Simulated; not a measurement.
**CH4Ge (singlet): correlated methods under varied settings**

What do other methods and options give for CH4Ge (singlet) at this geometry, and how long do they take?

Method: the settings change from run to run; program: unnamed code, Gaussian basis.

16 further runs of the same task are left out: 5 that didn't finish, 11 set aside as unsound or not needed.

### 1 What is computed

The geometry is a PBE0/def2-TZVP stationary point (not a proven minimum) of the parent state, kept for this charge and spin. No spin-orbit coupling is included. The filled d shell of Ge may be among the frozen orbitals whatever the setting's name suggests; the logs give the count.

6 atoms, charge 0, spin multiplicity 1.

Atoms are counted from 1 here; the program's logs count them from 0.

Bond lengths: Ge1–C2 1.900 Å, Ge1–H3 1.541 Å, Ge1–H4 1.538 Å, Ge1–H5 1.538 Å, C2–H6 1.082 Å. Angles: C2–Ge1–H3 109.8°, C2–Ge1–H4 109.6°, C2–Ge1–H5 109.6°, H3–Ge1–H4 109.4°, H3–Ge1–H5 109.4°, H4–Ge1–H5 109.0°, Ge1–C2–H6 147.0°.

### 2 MP2 on RHF/cc-pVDZ

File in.yaml:

```yaml
crystal:
  periodic: [false, false, false]
  atoms:
    - {symbol: Ge, position_ang: [0.000000, 0.010692, 0.271396]}
    - {symbol: C, position_ang: [0.000000, -0.110084, -1.624423]}
    - {symbol: H, position_ang: [0.000001, 1.490409, 0.700986]}
    - {symbol: H, position_ang: [1.251558, -0.684470, 0.832348]}
    - {symbol: H, position_ang: [-1.251558, -0.684469, 0.832348]}
    - {symbol: H, position_ang: [0.000000, 0.419749, -2.567788]}
basis:
  gaussian: {orbitals: cc-pVDZ}
magnetization: {spin_polarized: false}
correlation: {method: mp2, electrons: valence}
scf: {lower_state_search: light}
```

The run is started by

```console
$ dft run in.yaml --threads 1 --pin off --events-out ev --progress --plain --max-ram 2393MiB
```

The program printed:

```text
Functional definition: HF
  name "HF"
  cite "Fock, Z. Phys. 61, 126 (1930) doi:10.1007/BF01340294"
  parent pbe
  exchange = exact_x
  correlation = 0
632 factors; integrals over basis functions are off by at most 8.8e-4 eV
mean field evaluation 1: about -57560.5908 eV, gradient 1.4e1 eV
mean field evaluation 2: about -57560.5935 eV, gradient 1.4e1 eV
mean field evaluation 4: about -57561.6588 eV, gradient 1.6e0 eV
mean field evaluation 8: about -57561.6741 eV, gradient 1.5e-4 eV
mean field evaluation 16: about -57560.9279 eV, gradient 1.3e-4 eV
mean field evaluation 32: about -57561.6028 eV, gradient 2.0e0 eV
mean field -57561.67414352 eV, -2115.3525080701 hartree, gradient 9.1e-7 eV, S^2 0.000000; 6 other end points of the search recorded, 0 dependent functions left out; unrestricted orbitals would lower it
unrestricted determinant -57562.93470097 eV, -2115.3988327020 hartree, S^2 0.9935
10 core orbitals not correlated: weight in the atoms' cores, before any rotation towards them, 1.000 or more for the frozen orbitals, at most 0.000 for the correlated occupied ones
reference -57561.67414352 eV, -2115.3525080701 hartree; 11, 11 occupied and 40, 40 virtual orbitals, 632 factors
second order -6.06875787 eV of doubles, -0.00000000 eV of singles
Total energy: -57567.74290139 eV, -2115.5755308084 hartree
```

Run time: 2.6 s. Hardware: 1 thread of Intel Xeon Platinum 8259CL at 2.50GHz, shared host.

### 3 HF/6-31G*

Changes to in.yaml since step 2:

```diff
@@ -10,5 +10,5 @@
 basis:
-  gaussian: {orbitals: cc-pVDZ}
+  gaussian: {orbitals: "6-31G*"}
 magnetization: {spin_polarized: false}
-correlation: {method: mp2, electrons: valence}
-scf: {lower_state_search: light}
+hamiltonian: {xc: hf, pseudopotentials: {relativity: none}}
+output: {forces: true, orbitals: {seedname: orbitals}}
```

Launched as before.

The program printed (excerpt; [...] marks lines left out):

```text
Functional definition: HF
  name "HF"
  cite "Fock, Z. Phys. 61, 126 (1930) doi:10.1007/BF01340294"
  parent pbe
[...]
580 factors; integrals over basis functions are off by at most 6.3e-4 eV
[...]
mean field -57554.38647362 eV, -2115.0846911414 hartree, gradient 6.9e-6 eV, S^2 0.000000; 2 other end points of the search recorded, 0 dependent functions left out
[...]
reference -57554.38647362 eV, -2115.0846911414 hartree; 21, 21 occupied and 37, 37 virtual orbitals, 580 factors
Total energy: -57554.38647362 eV, -2115.0846911414 hartree
Atom 0 at     0.000000     0.010692     0.271396 Å, force     0.000000     1.063653     0.273412 eV/Å
Atom 1 at     0.000000    -0.110084    -1.624423 Å, force    -0.000001    -1.680444    -1.088368 eV/Å
Atom 2 at     0.000001     1.490409     0.700986 Å, force     0.000000     0.067154     0.554870 eV/Å
Atom 3 at     1.251558    -0.684470     0.832348 Å, force     0.008183    -0.012635    -0.230631 eV/Å
Atom 4 at    -1.251558    -0.684469     0.832348 Å, force    -0.008183    -0.012635    -0.230631 eV/Å
Atom 5 at     0.000000     0.419749    -2.567788 Å, force     0.000000     0.574908     0.721348 eV/Å
Dipole moment:     0.000000     0.184072    -0.001695 e Å
```

Wall time 1.7 s (1 thread of Intel Xeon Platinum 8259CL at 2.50GHz, shared host).

### 4 MP2 on UHF/cc-pVDZ

Changes to in.yaml since step 3:

```diff
@@ -10,5 +10,5 @@
 basis:
-  gaussian: {orbitals: "6-31G*"}
-magnetization: {spin_polarized: false}
-hamiltonian: {xc: hf, pseudopotentials: {relativity: none}}
-output: {forces: true, orbitals: {seedname: orbitals}}
+  gaussian: {orbitals: cc-pVDZ}
+magnetization: {spin_polarized: true, initial_magnetization: 0}
+hamiltonian: {pseudopotentials: {relativity: none}}
+correlation: {method: mp2, electrons: outside_noble_gas}
```

The command is unchanged.

The program printed (excerpt; [...] marks lines left out):

```text
Functional definition: HF
  name "HF"
  cite "Fock, Z. Phys. 61, 126 (1930) doi:10.1007/BF01340294"
  parent pbe
[...]
632 factors; integrals over basis functions are off by at most 8.8e-4 eV
[...]
mean field -57562.93470097 eV, -2115.3988327020 hartree, gradient 2.3e-6 eV, S^2 0.993478; 11 other end points of the search recorded, 0 dependent functions left out
15 core orbitals not correlated: weight in the atoms' cores, before any rotation towards them, 0.999 or more for the frozen orbitals, at most 0.000 for the correlated occupied ones
reference -57562.93470097 eV, -2115.3988327020 hartree; 6, 6 occupied and 40, 40 virtual orbitals, 632 factors
second order -5.12859743 eV of doubles, -0.00000000 eV of singles
Total energy: -57568.06329839 eV, -2115.5873051811 hartree
```

It took 5.5 s on 1 thread of Intel Xeon Platinum 8259CL at 2.50GHz, shared host.

From the report: ⟨S²⟩ of the determinant 0.993 (pure singlet: 0.00). The determinant is far from a pure spin state, so its energy mixes those of several spin states (harmless only where they are near-degenerate, as at dissociation).

### 5 CISD/STO-3G

Changes to in.yaml since step 4:

```diff
@@ -10,5 +10,3 @@
 basis:
-  gaussian: {orbitals: cc-pVDZ}
-magnetization: {spin_polarized: true, initial_magnetization: 0}
-hamiltonian: {pseudopotentials: {relativity: none}}
-correlation: {method: mp2, electrons: outside_noble_gas}
+  gaussian: {orbitals: STO-3G}
+correlation: {active_space: {ras: {orbitals: [21, 0, 6], electrons: 42, max_holes: 2, max_particles: 2}, fixed_orbitals: true}}
```

The command is unchanged.

The program printed:

```text
Functional definition: HF
  name "HF"
  cite "Fock, Z. Phys. 61, 126 (1930) doi:10.1007/BF01340294"
  parent pbe
  exchange = exact_x
  correlation = 0
295 factors; integrals over basis functions are off by at most 3.0e-5 eV
mean field evaluation 1: about -56906.1795 eV, gradient 8.5e0 eV
mean field evaluation 2: about -56906.1890 eV, gradient 8.5e0 eV
mean field evaluation 4: about -56906.6846 eV, gradient 5.3e-1 eV
mean field evaluation 8: about -56906.6867 eV, gradient 2.2e-6 eV
mean field evaluation 16: about -56905.7316 eV, gradient 2.2e-6 eV
mean field -56906.68672336 eV, -2091.2821643460 hartree, gradient 2.4e-6 eV, S^2 0.000000; 5 other end points of the search recorded, 0 dependent functions left out
reference -56906.68672336 eV, -2091.2821643460 hartree; 21, 21 occupied and 6, 6 virtual orbitals, 295 factors
state -56909.41578578 eV, -2091.3824555399 hartree
Total energy: -56909.41578578 eV, -2091.3824555399 hartree
```

Wall time 0.81 s (1 thread of Intel Xeon Platinum 8259CL at 2.50GHz, shared host).

From the report: 11,429 determinants.

### 6 CASCI(6,4)/STO-3G

Changes to in.yaml since step 5:

```diff
@@ -11,2 +11,2 @@
   gaussian: {orbitals: STO-3G}
-correlation: {active_space: {ras: {orbitals: [21, 0, 6], electrons: 42, max_holes: 2, max_particles: 2}, fixed_orbitals: true}}
+correlation: {active_space: {window: {electrons: 6, orbitals: 4}, fixed_orbitals: true, states: [{multiplicity: 1, weights: [1, 1]}], root: 0}}
```

Same command.

The program printed:

```text
Functional definition: HF
  name "HF"
  cite "Fock, Z. Phys. 61, 126 (1930) doi:10.1007/BF01340294"
  parent pbe
  exchange = exact_x
  correlation = 0
389 factors; integrals over basis functions are off by at most 4.1e-8 eV
mean field evaluation 1: about -56906.1771 eV, gradient 8.5e0 eV
mean field evaluation 2: about -56906.1892 eV, gradient 8.5e0 eV
mean field evaluation 4: about -56906.6851 eV, gradient 5.3e-1 eV
mean field evaluation 8: about -56906.6870 eV, gradient 2.1e-6 eV
mean field evaluation 16: about -56905.7319 eV, gradient 2.4e-6 eV
mean field evaluation 32: about -56906.6866 eV, gradient 1.7e-1 eV
mean field -56906.68699948 eV, -2091.2821744930 hartree, gradient 2.5e-6 eV, S^2 0.000000; 6 other end points of the search recorded, 0 dependent functions left out
reference -56906.68699948 eV, -2091.2821744930 hartree; 21, 21 occupied and 6, 6 virtual orbitals, 389 factors
state -56907.04299240 eV, -2091.2952569914 hartree
state -56906.65680267 eV, -2091.2810647806 hartree
Total energy: -56907.04299240 eV, -2091.2952569914 hartree
```

Wall time 0.39 s (1 thread of Intel Xeon Platinum 8259CL at 2.50GHz, shared host).

From the report: 8 determinants; active occupations (of the averaged states) 2.00, 2.00, 1.37, 0.63.

### 7 HF/STO-3G

Changes to in.yaml since step 6:

```diff
@@ -11,2 +11,5 @@
   gaussian: {orbitals: STO-3G}
-correlation: {active_space: {window: {electrons: 6, orbitals: 4}, fixed_orbitals: true, states: [{multiplicity: 1, weights: [1, 1]}], root: 0}}
+magnetization: {spin_polarized: false}
+hamiltonian: {xc: hf, pseudopotentials: {relativity: none}}
+scf: {lower_state_search: full}
+output: {orbitals: {seedname: orbitals}}
```

Same command.

The program printed:

```text
Functional definition: HF
  name "HF"
  cite "Fock, Z. Phys. 61, 126 (1930) doi:10.1007/BF01340294"
  parent pbe
  exchange = exact_x
  correlation = 0
295 factors; integrals over basis functions are off by at most 3.0e-5 eV
mean field evaluation 1: about -56906.1795 eV, gradient 8.5e0 eV
mean field evaluation 2: about -56906.1890 eV, gradient 8.5e0 eV
mean field evaluation 4: about -56906.6846 eV, gradient 5.3e-1 eV
mean field evaluation 8: about -56906.6867 eV, gradient 1.8e-5 eV
mean field evaluation 16: about -56906.5987 eV, gradient 1.1e0 eV
mean field evaluation 32: about -56906.1800 eV, gradient 8.5e0 eV
mean field -56906.68672336 eV, -2091.2821643460 hartree, gradient 4.7e-5 eV, S^2 0.000000; 2 other end points of the search recorded, 0 dependent functions left out
reference -56906.68672336 eV, -2091.2821643460 hartree; 21, 21 occupied and 6, 6 virtual orbitals, 295 factors
Total energy: -56906.68672336 eV, -2091.2821643460 hartree
```

Wall time 0.27 s (1 thread of Intel Xeon Platinum 8259CL at 2.50GHz, shared host).

### 8 CCSD(T) on RHF/def2-mTZVP

Changes to in.yaml since step 7:

```diff
@@ -10,6 +10,4 @@
 basis:
-  gaussian: {orbitals: STO-3G}
+  gaussian: {orbitals: def2-mTZVP}
 magnetization: {spin_polarized: false}
-hamiltonian: {xc: hf, pseudopotentials: {relativity: none}}
-scf: {lower_state_search: full}
-output: {orbitals: {seedname: orbitals}}
+correlation: {method: ccsd_t, electrons: outside_noble_gas}
```

Same command.

The program printed (excerpt; [...] marks lines left out):

```text
Functional definition: HF
  name "HF"
  cite "Fock, Z. Phys. 61, 126 (1930) doi:10.1007/BF01340294"
  parent pbe
[...]
659 factors; integrals over basis functions are off by at most 1.1e-3 eV
[...]
mean field -57562.57683909 eV, -2115.3856815206 hartree, gradient 1.3e-6 eV, S^2 0.000000; 6 other end points of the search recorded, 0 dependent functions left out; unrestricted orbitals would lower it
[...]
determinant -57562.57683909 eV, -2115.3856815206 hartree, with singles and doubles -57568.67726537 eV, -2115.6098680514 hartree
determinant -57561.85210879 eV, -2115.3590481733 hartree, with singles and doubles -57568.01245193 eV, -2115.5854366080 hartree
unrestricted determinant -57563.81552424 eV, -2115.4312023603 hartree, S^2 0.9912
15 core orbitals not correlated: weight in the atoms' cores, before any rotation towards them, 0.999 or more for the frozen orbitals, at most 0.000 for the correlated occupied ones
reference -57562.57683909 eV, -2115.3856815206 hartree; 6, 6 occupied and 46, 46 virtual orbitals, 659 factors
second order -4.97888989 eV of doubles, -0.00000000 eV of singles
cycle   1  -6.07453655 eV  change   -1.9e-1 eV  update   1.9e-2
[...]
cycle  10  -6.10598828 eV  change    1.1e-5 eV  update   1.4e-5
perturbative correction -0.21350068 eV, -0.0078460052 hartree
Total energy: -57568.89632805 eV, -2115.6179184563 hartree
```

Wall time 3.9 s (1 thread of Intel Xeon Platinum 8259CL at 2.50GHz, shared host).

From the report: correlation -6.3195 eV; T1 0.017; largest double amplitude 0.18.

### 9 CCSDT(Q)/B/STO-3G

Changes to in.yaml since step 8:

```diff
@@ -10,4 +10,5 @@
 basis:
-  gaussian: {orbitals: def2-mTZVP}
+  gaussian: {orbitals: STO-3G}
 magnetization: {spin_polarized: false}
-correlation: {method: ccsd_t, electrons: outside_noble_gas}
+hamiltonian: {xc: {name: PBE}}
+correlation: {method: ccsdt_q_b, electrons: valence}
```

Launched as before.

The program printed (excerpt; [...] marks lines left out):

```text
Functional definition: PBE
  name "PBE"
  cite "Perdew, Burke & Ernzerhof, Phys. Rev. Lett. 77, 3865 (1996) doi:10.1103/PhysRevLett.77.3865"
  parent pbe
[...]
389 factors; integrals over basis functions are off by at most 4.1e-8 eV
[...]
mean field -56937.76506432 eV, -2092.4242723104 hartree, gradient 1.8e-6 eV, S^2 0.000000; 7 other end points of the search recorded, 0 dependent functions left out; unrestricted orbitals would lower it
unrestricted determinant -56908.29640409 eV, -2091.3413190215 hartree, S^2 0.9832
10 core orbitals not correlated: weight in the atoms' cores, before any rotation towards them, 0.999 or more for the frozen orbitals, at most 0.000 for the correlated occupied ones
reference -56904.22980226 eV, -2091.1918741608 hartree; 11, 11 occupied and 6, 6 virtual orbitals, 389 factors
second order -2.71904364 eV of doubles, -1.86203442 eV of singles
cycle   1  -4.28242887 eV  change    1.9e-1 eV  update   1.3e-1
[...]
cycle  21  -5.44498319 eV  change    1.3e-6 eV  update   1.3e-6
perturbative correction -0.01290932 eV, -0.0004744086 hartree
Total energy: -56909.68769477 eV, -2091.3924480109 hartree
```

Wall time 4.7 s (1 thread of Intel Xeon Platinum 8259CL at 2.50GHz, shared host).

From the report: correlation -5.4579 eV; T1 0.050; largest double amplitude 0.49. The orbitals are Kohn-Sham ones, so correlation energy and T1 don't compare with those on Hartree-Fock orbitals.

### 10 HF/cc-pVDZ

Changes to in.yaml since step 9:

```diff
@@ -10,5 +10,6 @@
 basis:
-  gaussian: {orbitals: STO-3G}
+  gaussian: {orbitals: cc-pVDZ}
 magnetization: {spin_polarized: false}
-hamiltonian: {xc: {name: PBE}}
-correlation: {method: ccsdt_q_b, electrons: valence}
+hamiltonian: {xc: hf}
+scf: {lower_state_search: light}
+output: {orbitals: {seedname: orbitals}}
```

Launched as before.

The program printed:

```text
Functional definition: HF
  name "HF"
  cite "Fock, Z. Phys. 61, 126 (1930) doi:10.1007/BF01340294"
  parent pbe
  exchange = exact_x
  correlation = 0
632 factors; integrals over basis functions are off by at most 8.8e-4 eV
mean field evaluation 1: about -57560.5908 eV, gradient 1.4e1 eV
mean field evaluation 2: about -57560.5935 eV, gradient 1.4e1 eV
mean field evaluation 4: about -57561.6588 eV, gradient 1.6e0 eV
mean field evaluation 8: about -57561.6741 eV, gradient 1.5e-4 eV
mean field evaluation 16: about -57561.3515 eV, gradient 7.7e-1 eV
mean field evaluation 32: about -57561.5468 eV, gradient 6.5e0 eV
mean field -57561.67414352 eV, -2115.3525080701 hartree, gradient 1.8e-5 eV, S^2 0.000000; 2 other end points of the search recorded, 0 dependent functions left out
reference -57561.67414352 eV, -2115.3525080701 hartree; 21, 21 occupied and 40, 40 virtual orbitals, 632 factors
Total energy: -57561.67414352 eV, -2115.3525080701 hartree
```

It took 1.3 s on 1 thread of Intel Xeon Platinum 8259CL at 2.50GHz, shared host.

### 11 All runs side by side

| level | correlated | functions | energy (eV) | time |
| --- | --- | --- | --- | --- |
| MP2 on RHF/cc-pVDZ | valence | 61 | -57567.7429 | 2.6 s |
| HF/6-31G* |  | 58 | -57554.3865 | 1.7 s |
| MP2 on UHF/cc-pVDZ | outside noble gas | 61 | -57568.0633 | 5.5 s |
| CISD/STO-3G | all | 27 | -56909.4158 | 0.81 s |
| CASCI(6,4)/STO-3G (lowest root of an average) |  | 27 | -56907.0430 | 0.39 s |
| HF/STO-3G |  | 27 | -56906.6867 | 0.27 s |
| CCSD(T) on RHF/def2-mTZVP | outside noble gas | 67 | -57568.8963 | 3.9 s |
| CCSDT(Q)/B/STO-3G (on PBE orbitals) | valence | 27 | -56909.6877 | 4.7 s |
| HF/cc-pVDZ |  | 61 | -57561.6741 | 1.3 s |

### 12 What came out

```
quantity                      value
    runs                          9
quickest          HF/STO-3G, 0.27 s
 slowest  MP2 on UHF/cc-pVDZ, 5.5 s
```

Total energies in different bases, with other cores or another treatment of relativity can't be set against each other. MP2 on UHF/cc-pVDZ took 20 times as long as HF/STO-3G; the jobs differ in more than the method.
